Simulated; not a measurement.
# HBr (singlet): the correlation ladder at distance Br1–H2 = 1.944 Å, cc-pVDZ, part 2 of 2

Gaussian basis; cc-pVDZ, core rule «outside noble gas», up to 14 orbitals frozen. Earlier steps stand in the parts before.

**11. CCSDTQ on UHF**

in.yaml reads:

```yaml
crystal:
  periodic: [false, false, false]
  atoms:
    - {symbol: Br, position_ang: [0.000000, 0.000000, 0.000000]}
    - {symbol: H, position_ang: [0.000000, 0.000000, 1.944000]}
basis:
  gaussian: {orbitals: cc-pVDZ}
magnetization: {spin_polarized: true, initial_magnetization: 0}
correlation: {method: ccsdtq, electrons: outside_noble_gas}
```

Started as:

```
> dft run in.yaml --threads 1 --pin off --events-out ev --progress --plain --max-ram 2393MiB
```

What it wrote:

```text
Functional definition: HF
  name "HF"
  cite "Fock, Z. Phys. 61, 126 (1930) doi:10.1007/BF01340294"
  parent pbe
  exchange = exact_x
  correlation = 0
575 factors; integrals over basis functions are off by at most 1.4e-7 eV
mean field evaluation 1: about -70011.3698 eV, gradient 8.1e0 eV
mean field evaluation 2: about -70011.3712 eV, gradient 8.1e0 eV
mean field evaluation 4: about -70012.1658 eV, gradient 8.7e-1 eV
mean field evaluation 8: about -70012.1765 eV, gradient 5.4e-4 eV
mean field evaluation 16: about -70012.2590 eV, gradient 2.3e-2 eV
mean field evaluation 32: about -70012.1765 eV, gradient 6.4e-6 eV
mean field evaluation 64: about -70010.2782 eV, gradient 4.1e-4 eV
mean field evaluation 96: about -70006.2397 eV, gradient 1.4e1 eV
mean field evaluation 128: about -70010.2684 eV, gradient 8.6e-1 eV
mean field evaluation 160: about -70010.2782 eV, gradient 1.9e-4 eV
mean field evaluation 192: about -70010.2707 eV, gradient 3.7e-2 eV
mean field evaluation 224: about -70012.2591 eV, gradient 1.3e-3 eV
mean field evaluation 256: about -70010.2782 eV, gradient 5.2e-4 eV
mean field -70012.25908111 eV, -2572.9030652173 hartree, gradient 3.1e-6 eV, S^2 0.283010; 7 other end points of the search recorded, 0 dependent functions left out
determinant -70012.25908111 eV, -2572.9030652173 hartree, with singles and doubles -70016.30757706 eV, -2573.0518446993 hartree
determinant -70010.27824427 eV, -2572.8302708060 hartree, with singles and doubles -70013.41898811 eV, -2572.9456910132 hartree
determinant -70012.17645221 eV, -2572.9000286612 hartree, with singles and doubles -70016.32714818 eV, -2573.0525639247 hartree
determinant -70012.25908111 eV, -2572.9030652173 hartree, with singles and doubles -70016.30983115 eV, -2573.0519275354 hartree
determinant -70012.17645221 eV, -2572.9000286612 hartree, with singles and doubles -70016.32709904 eV, -2573.0525621187 hartree
14 core orbitals not correlated: weight in the atoms' cores, before any rotation towards them, 1.000 or more for the frozen orbitals, at most 0.000 for the correlated occupied ones
reference -70012.17645221 eV, -2572.9000286612 hartree; 4, 4 occupied and 14, 14 virtual orbitals, 575 factors
second order -3.58803204 eV of doubles, -0.00000000 eV of singles
cycle   1  -3.95538432 eV  change   -3.7e-1 eV  update   6.1e-2
cycle   2  -4.23278509 eV  change   -2.8e-1 eV  update   3.3e-2
cycle   3  -4.25902839 eV  change   -2.6e-2 eV  update   1.1e-2
cycle   4  -4.25730141 eV  change    1.7e-3 eV  update   3.7e-3
cycle   5  -4.25960683 eV  change   -2.3e-3 eV  update   1.3e-3
cycle   6  -4.25961190 eV  change   -5.1e-6 eV  update   4.7e-4
cycle   7  -4.25934130 eV  change    2.7e-4 eV  update   1.4e-4
cycle   8  -4.25942896 eV  change   -8.8e-5 eV  update   7.0e-5
cycle   9  -4.25945805 eV  change   -2.9e-5 eV  update   2.1e-5
cycle  10  -4.25944859 eV  change    9.5e-6 eV  update   6.3e-6
cycle  11  -4.25945232 eV  change   -3.7e-6 eV  update   1.7e-6
cycle  12  -4.25945269 eV  change   -3.7e-7 eV  update   7.1e-7
Total energy: -70016.43590490 eV, -2573.0565606604 hartree
```

It took 24 s on 1 thread of Arm Neoverse V1, shared host; peak memory 0.25 GiB.

From the report: ⟨S²⟩ of the determinant 0.000 (pure singlet: 0.00); correlation -4.2595 eV; T1 0.012; largest double amplitude 0.21.

**12. CASSCF and MRCISD+Q, 2 electrons in 2 orbitals**

in.yaml reads:

```yaml
crystal:
  periodic: [false, false, false]
  atoms:
    - {symbol: Br, position_ang: [0.000000, 0.000000, 0.000000]}
    - {symbol: H, position_ang: [0.000000, 0.000000, 1.944000]}
basis:
  gaussian: {orbitals: cc-pVDZ}
correlation: {method: fic_mrcisd_q, electrons: outside_noble_gas, active_space: {window: {electrons: 2, orbitals: 2}}}
```

The command is unchanged.

What it wrote:

```text
Functional definition: HF
  name "HF"
  cite "Fock, Z. Phys. 61, 126 (1930) doi:10.1007/BF01340294"
  parent pbe
  exchange = exact_x
  correlation = 0
361 factors; integrals over basis functions are off by at most 1.6e-3 eV
mean field evaluation 1: about -70011.3722 eV, gradient 1.1e1 eV
mean field evaluation 2: about -70011.3725 eV, gradient 1.1e1 eV
mean field evaluation 4: about -70012.1657 eV, gradient 1.2e0 eV
mean field evaluation 8: about -70012.1765 eV, gradient 6.3e-4 eV
mean field -70012.17645455 eV, -2572.9000287469 hartree, gradient 2.9e-6 eV, S^2 0.000000; 0 other end points of the search recorded, 0 dependent functions left out; unrestricted orbitals would lower it
reference -70012.17645455 eV, -2572.9000287469 hartree; 18, 18 occupied and 14, 14 virtual orbitals, 361 factors
state -70013.17749101 eV, -2572.9368161584 hartree
contracted CI cycle   1: correlation 0.00000000 eV, 0.0000000000 hartree, residual 1.39e1 eV
contracted CI cycle   2: correlation -3.05977429 eV, -0.1124446313 hartree, residual 1.55e0 eV
contracted CI cycle   3: correlation -3.10540314 eV, -0.1141214604 hartree, residual 3.75e-1 eV
contracted CI cycle   4: correlation -3.10799906 eV, -0.1142168586 hartree, residual 1.07e-1 eV
contracted CI cycle   5: correlation -3.10825514 eV, -0.1142262694 hartree, residual 4.81e-2 eV
contracted CI cycle   6: correlation -3.10831279 eV, -0.1142283882 hartree, residual 1.72e-2 eV
contracted CI cycle   7: correlation -3.10831801 eV, -0.1142285799 hartree, residual 4.61e-3 eV
contracted CI cycle   8: correlation -3.10831840 eV, -0.1142285943 hartree, residual 1.11e-3 eV
state -70013.17749101 eV, -2572.9368161584 hartree; corrected -70016.44890069 eV, -2573.0570382466 hartree
state -70012.34863478 eV, -2572.9063562539 hartree
contracted CI cycle   1: correlation 0.00000000 eV, 0.0000000000 hartree, residual 1.46e1 eV
contracted CI cycle   2: correlation -3.57470628 eV, -0.1313680328 hartree, residual 2.58e0 eV
contracted CI cycle   3: correlation -3.76005086 eV, -0.1381793206 hartree, residual 1.01e0 eV
contracted CI cycle   4: correlation -3.78551666 eV, -0.1391151715 hartree, residual 3.55e-1 eV
contracted CI cycle   5: correlation -3.78792561 eV, -0.1392036985 hartree, residual 1.15e-1 eV
contracted CI cycle   6: correlation -3.78814960 eV, -0.1392119302 hartree, residual 3.04e-2 eV
contracted CI cycle   7: correlation -3.78817143 eV, -0.1392127324 hartree, residual 1.01e-2 eV
contracted CI cycle   8: correlation -3.78817364 eV, -0.1392128134 hartree, residual 2.74e-3 eV
contracted CI cycle   9: correlation -3.78817377 eV, -0.1392128184 hartree, residual 5.95e-4 eV
state -70012.34863478 eV, -2572.9063562539 hartree; corrected -70016.47480194 eV, -2573.0579901002 hartree
state -70012.34863478 eV, -2572.9063562539 hartree; corrected -70016.47480194 eV, -2573.0579901002 hartree
the orbitals are reached from a further start. From the first start the search ends at -70013.17747447 eV, -2572.9368155504 hartree
WARN: the results are in doubt because another end's mean lies 0.829 eV lower, and its corrected mean 0.026 eV higher
Total energy: -70016.47480194 eV, -2573.0579901002 hartree
In doubt: another end's mean lies 0.829 eV lower, and its corrected mean 0.026 eV higher
```

Wall time 1.1 s (1 thread of Arm Neoverse V1, shared host).

From the report: 2 determinants; active occupations 1.99, 0.01. Mind the lines of doubt at the end of the log.

**13. CASSCF and NEVPT2, 2 electrons in 2 orbitals**

in.yaml reads:

```yaml
crystal:
  periodic: [false, false, false]
  atoms:
    - {symbol: Br, position_ang: [0.000000, 0.000000, 0.000000]}
    - {symbol: H, position_ang: [0.000000, 0.000000, 1.944000]}
basis:
  gaussian: {orbitals: cc-pVDZ}
correlation: {method: sc_nevpt2, electrons: outside_noble_gas, active_space: {window: {electrons: 2, orbitals: 2}}}
```

The command is unchanged.

What it wrote:

```text
Functional definition: HF
  name "HF"
  cite "Fock, Z. Phys. 61, 126 (1930) doi:10.1007/BF01340294"
  parent pbe
  exchange = exact_x
  correlation = 0
361 factors; integrals over basis functions are off by at most 1.6e-3 eV
mean field evaluation 1: about -70011.3722 eV, gradient 1.1e1 eV
mean field evaluation 2: about -70011.3725 eV, gradient 1.1e1 eV
mean field evaluation 4: about -70012.1657 eV, gradient 1.2e0 eV
mean field evaluation 8: about -70012.1765 eV, gradient 6.3e-4 eV
mean field -70012.17645455 eV, -2572.9000287469 hartree, gradient 2.9e-6 eV, S^2 0.000000; 0 other end points of the search recorded, 0 dependent functions left out; unrestricted orbitals would lower it
reference -70012.17645455 eV, -2572.9000287469 hartree; 18, 18 occupied and 14, 14 virtual orbitals, 361 factors
state -70013.17749101 eV, -2572.9368161584 hartree
state -70013.17749101 eV, -2572.9368161584 hartree; corrected -70016.03837616 eV, -2573.0419517485 hartree
state -70012.34863478 eV, -2572.9063562539 hartree
state -70012.34863478 eV, -2572.9063562539 hartree; corrected -70015.67499896 eV, -2573.0285978826 hartree
state -70013.17749101 eV, -2572.9368161584 hartree; corrected -70016.03837616 eV, -2573.0419517485 hartree
Total energy: -70016.03837616 eV, -2573.0419517485 hartree
```

Wall time 0.78 s (1 thread of Arm Neoverse V1, shared host).

From the report: 4 determinants; active occupations 1.88, 0.12.

**14. CASSCF and MRCISD+Q, 8 electrons in 5 orbitals**

in.yaml reads:

```yaml
crystal:
  periodic: [false, false, false]
  atoms:
    - {symbol: Br, position_ang: [0.000000, 0.000000, 0.000000]}
    - {symbol: H, position_ang: [0.000000, 0.000000, 1.944000]}
basis:
  gaussian: {orbitals: cc-pVDZ}
correlation: {method: fic_mrcisd_q, electrons: outside_noble_gas, active_space: {window: {electrons: 8, orbitals: 5}, shells: [{species: Br, l: s, shell: 4}, {species: Br, l: p, shell: 4}, {species: H, l: s, shell: 1}]}}
```

Same command.

What it wrote:

```text
Functional definition: HF
  name "HF"
  cite "Fock, Z. Phys. 61, 126 (1930) doi:10.1007/BF01340294"
  parent pbe
  exchange = exact_x
  correlation = 0
575 factors; integrals over basis functions are off by at most 1.4e-7 eV
mean field evaluation 1: about -70011.3698 eV, gradient 1.1e1 eV
mean field evaluation 2: about -70011.3712 eV, gradient 1.1e1 eV
mean field evaluation 4: about -70012.1658 eV, gradient 1.2e0 eV
mean field evaluation 8: about -70012.1765 eV, gradient 7.6e-4 eV
mean field -70012.17645221 eV, -2572.9000286613 hartree, gradient 3.5e-6 eV, S^2 0.000000; 0 other end points of the search recorded, 0 dependent functions left out; unrestricted orbitals would lower it
reference -70012.17645221 eV, -2572.9000286613 hartree; 18, 18 occupied and 14, 14 virtual orbitals, 575 factors
state -70013.20106286 eV, -2572.9376824080 hartree
contracted CI cycle   1: correlation 0.00000000 eV, 0.0000000000 hartree, residual 1.39e1 eV
contracted CI cycle   2: correlation -3.00785182 eV, -0.1105365157 hartree, residual 2.11e0 eV
contracted CI cycle   3: correlation -3.08559418 eV, -0.1133934944 hartree, residual 4.27e-1 eV
contracted CI cycle   4: correlation -3.08890485 eV, -0.1135151596 hartree, residual 9.28e-2 eV
contracted CI cycle   5: correlation -3.08903718 eV, -0.1135200225 hartree, residual 1.66e-2 eV
contracted CI cycle   6: correlation -3.08904114 eV, -0.1135201680 hartree, residual 3.28e-3 eV
contracted CI cycle   7: correlation -3.08904130 eV, -0.1135201738 hartree, residual 6.77e-4 eV
state -70013.20106286 eV, -2572.9376824080 hartree; corrected -70016.44967480 eV, -2573.0570666949 hartree
Total energy: -70016.44967480 eV, -2573.0570666949 hartree
Checks for a lower state left out: starts, orbital_swaps
```

It took 0.87 s on 1 thread of Arm Neoverse V1, shared host.

From the report: 11 determinants; active occupations 2.00, 2.00, 2.00, 1.88, 0.12.

**15. CASSCF and NEVPT2, 8 electrons in 5 orbitals**

in.yaml reads:

```yaml
crystal:
  periodic: [false, false, false]
  atoms:
    - {symbol: Br, position_ang: [0.000000, 0.000000, 0.000000]}
    - {symbol: H, position_ang: [0.000000, 0.000000, 1.944000]}
basis:
  gaussian: {orbitals: cc-pVDZ}
correlation: {method: sc_nevpt2, electrons: outside_noble_gas, active_space: {window: {electrons: 8, orbitals: 5}, shells: [{species: Br, l: s, shell: 4}, {species: Br, l: p, shell: 4}, {species: H, l: s, shell: 1}]}}
```

The command is unchanged.

What it wrote:

```text
Functional definition: HF
  name "HF"
  cite "Fock, Z. Phys. 61, 126 (1930) doi:10.1007/BF01340294"
  parent pbe
  exchange = exact_x
  correlation = 0
575 factors; integrals over basis functions are off by at most 1.4e-7 eV
mean field evaluation 1: about -70011.3698 eV, gradient 1.1e1 eV
mean field evaluation 2: about -70011.3712 eV, gradient 1.1e1 eV
mean field evaluation 4: about -70012.1658 eV, gradient 1.2e0 eV
mean field evaluation 8: about -70012.1765 eV, gradient 7.6e-4 eV
mean field -70012.17645221 eV, -2572.9000286613 hartree, gradient 3.5e-6 eV, S^2 0.000000; 0 other end points of the search recorded, 0 dependent functions left out; unrestricted orbitals would lower it
reference -70012.17645221 eV, -2572.9000286613 hartree; 18, 18 occupied and 14, 14 virtual orbitals, 575 factors
state -70013.20106286 eV, -2572.9376824080 hartree
state -70013.20106286 eV, -2572.9376824080 hartree; corrected -70015.71543572 eV, -2573.0300839064 hartree
Total energy: -70015.71543572 eV, -2573.0300839064 hartree
Checks for a lower state left out: starts, orbital_swaps
```

Run time: 0.66 s. Hardware: 1 thread of Arm Neoverse V1, shared host.

From the report: 11 determinants; active occupations 2.00, 2.00, 2.00, 1.88, 0.12.

**16. Full CI**

in.yaml reads:

```yaml
crystal:
  periodic: [false, false, false]
  atoms:
    - {symbol: Br, position_ang: [0.000000, 0.000000, 0.000000]}
    - {symbol: H, position_ang: [0.000000, 0.000000, 1.944000]}
basis:
  gaussian: {orbitals: cc-pVDZ}
correlation: {method: fci, electrons: outside_noble_gas}
```

Launched as before.

What it wrote:

```text
Functional definition: HF
  name "HF"
  cite "Fock, Z. Phys. 61, 126 (1930) doi:10.1007/BF01340294"
  parent pbe
  exchange = exact_x
  correlation = 0
575 factors; integrals over basis functions are off by at most 1.4e-7 eV
mean field evaluation 1: about -70011.3698 eV, gradient 1.1e1 eV
mean field evaluation 2: about -70011.3712 eV, gradient 1.1e1 eV
mean field evaluation 4: about -70012.1658 eV, gradient 1.2e0 eV
mean field evaluation 8: about -70012.1765 eV, gradient 7.6e-4 eV
mean field -70012.17645221 eV, -2572.9000286613 hartree, gradient 3.5e-6 eV, S^2 0.000000; 0 other end points of the search recorded, 0 dependent functions left out; unrestricted orbitals would lower it
14 core orbitals not correlated: weight in the atoms' cores, before any rotation towards them, 1.000 or more for the frozen orbitals, at most 0.000 for the correlated occupied ones
reference -70012.17645221 eV, -2572.9000286613 hartree; 4, 4 occupied and 14, 14 virtual orbitals, 575 factors
state -70016.43631218 eV, -2573.0565756277 hartree
Total energy: -70016.43631218 eV, -2573.0565756277 hartree
```

Wall time 10 s (1 thread of Arm Neoverse V1, shared host); peak memory 0.27 GiB.

From the report: 2,342,800 determinants, symmetry A1.

**17. Natural occupations**

Natural occupations of the FCI state about the gap (report; correlated orbitals 1 to 10): 1.980, 1.964, 1.964, 1.877, 0.117, 0.015, 0.015, 0.014, 0.014, 0.012. The count of effectively unpaired electrons, Σ n²(2 − n)², is 0.12; a single determinant of this spin has 0.

**18. The ladder**

The yardstick is full CI for this spin, exact in this basis with these frozen cores. Rows without a time come out of other runs: HF, MP2 and CCSD of CCSD(T), CCSDT of CCSDT(Q), CASSCF and MRCISD of the multireference runs.

Differences are taken before rounding.

| method | energy from the lowest RHF (kcal/mol) | from FCI (kcal/mol) | time |
| --- | --- | --- | --- |
| RHF | 0.00 | +98.23 |  |
| UHF | -1.91 | +96.33 | 0.48 s |
| RMP2 | -82.74 | +15.49 |  |
| CISD | -90.91 | +7.33 | 0.51 s |
| RCCSD | -95.72 | +2.52 |  |
| RCCSD(T) | -97.75 | +0.49 | 0.45 s |
| BCCD(T) | -97.74 | +0.50 | 0.51 s |
| RCCSDT | -98.00 | +0.23 |  |
| CISDTQ | -98.04 | +0.19 | 1.3 s |
| RCCSDT(Q) | -98.21 | +0.02 | 0.99 s |
| RCCSDTQ | -98.23 | +0.01 | 3.7 s |
| CASSCF pair | -23.08 | +75.15 |  |
| NEVPT2 pair | -89.06 | +9.18 | 0.78 s |
| CASSCF valence | -23.63 | +74.61 |  |
| NEVPT2 valence | -81.61 | +16.62 | 0.66 s |
| MRCISD valence | -94.86 | +3.37 |  |
| MRCISD+Q valence | -98.54 | -0.31 | 0.87 s |
| FCI | -98.23 | 0 | 10 s |

Among the levels timed on like hardware and quicker than the yardstick, those that no quicker one beats, quickest first: RCCSD(T) (0.45 s, +0.49 kcal/mol); MRCISD+Q valence (0.87 s, -0.31 kcal/mol); RCCSDT(Q) (0.99 s, +0.02 kcal/mol); RCCSDTQ (3.7 s, +0.01 kcal/mol). Runs this short are mostly start-up, so their order is noise.

Not comparable, so not listed: CCSD(T) on UHF; CCSDT(Q) on UHF; CCSDTQ on UHF; CASSCF and MRCISD+Q, 2 electrons in 2 orbitals (they don't share determinant, frozen orbitals or solution with the rows shown, or repeat one).

**19. Results**

The summary covers parts 1 to 2.

```
                         quantity                                                                    value
         FCI below the RHF energy                                                               -4.2599 eV
                    RMP2 from FCI                                                          +15.49 kcal/mol
                   RCCSD from FCI                                                           +2.52 kcal/mol
                RCCSD(T) from FCI                                                           +0.49 kcal/mol
               RCCSDT(Q) from FCI                                                           +0.02 kcal/mol
             NEVPT2 pair from FCI                                                           +9.18 kcal/mol
          NEVPT2 valence from FCI                                                          +16.62 kcal/mol
        MRCISD+Q valence from FCI                                                           -0.31 kcal/mol
levels within 1 kcal/mol (43 meV)  RCCSD(T), BCCD(T), RCCSDT, CISDTQ, RCCSDT(Q), RCCSDTQ, MRCISD+Q valence
                    T1 diagnostic                                                                    0.011
   effectively unpaired electrons                                                                     0.12
```

**Reading.** RCCSD(T) misses by +0.49 kcal/mol, 0.5 % of the correlation energy. MRCISD+Q valence falls below full CI: the +Q correction isn't variational, and the cores differ from full CI's. One determinant dominates. Of the multireference levels listed MRCISD+Q valence comes nearest in total energy (-0.31 kcal/mol), which doesn't show that its space is the better one. These misses are within one basis, not against nature.
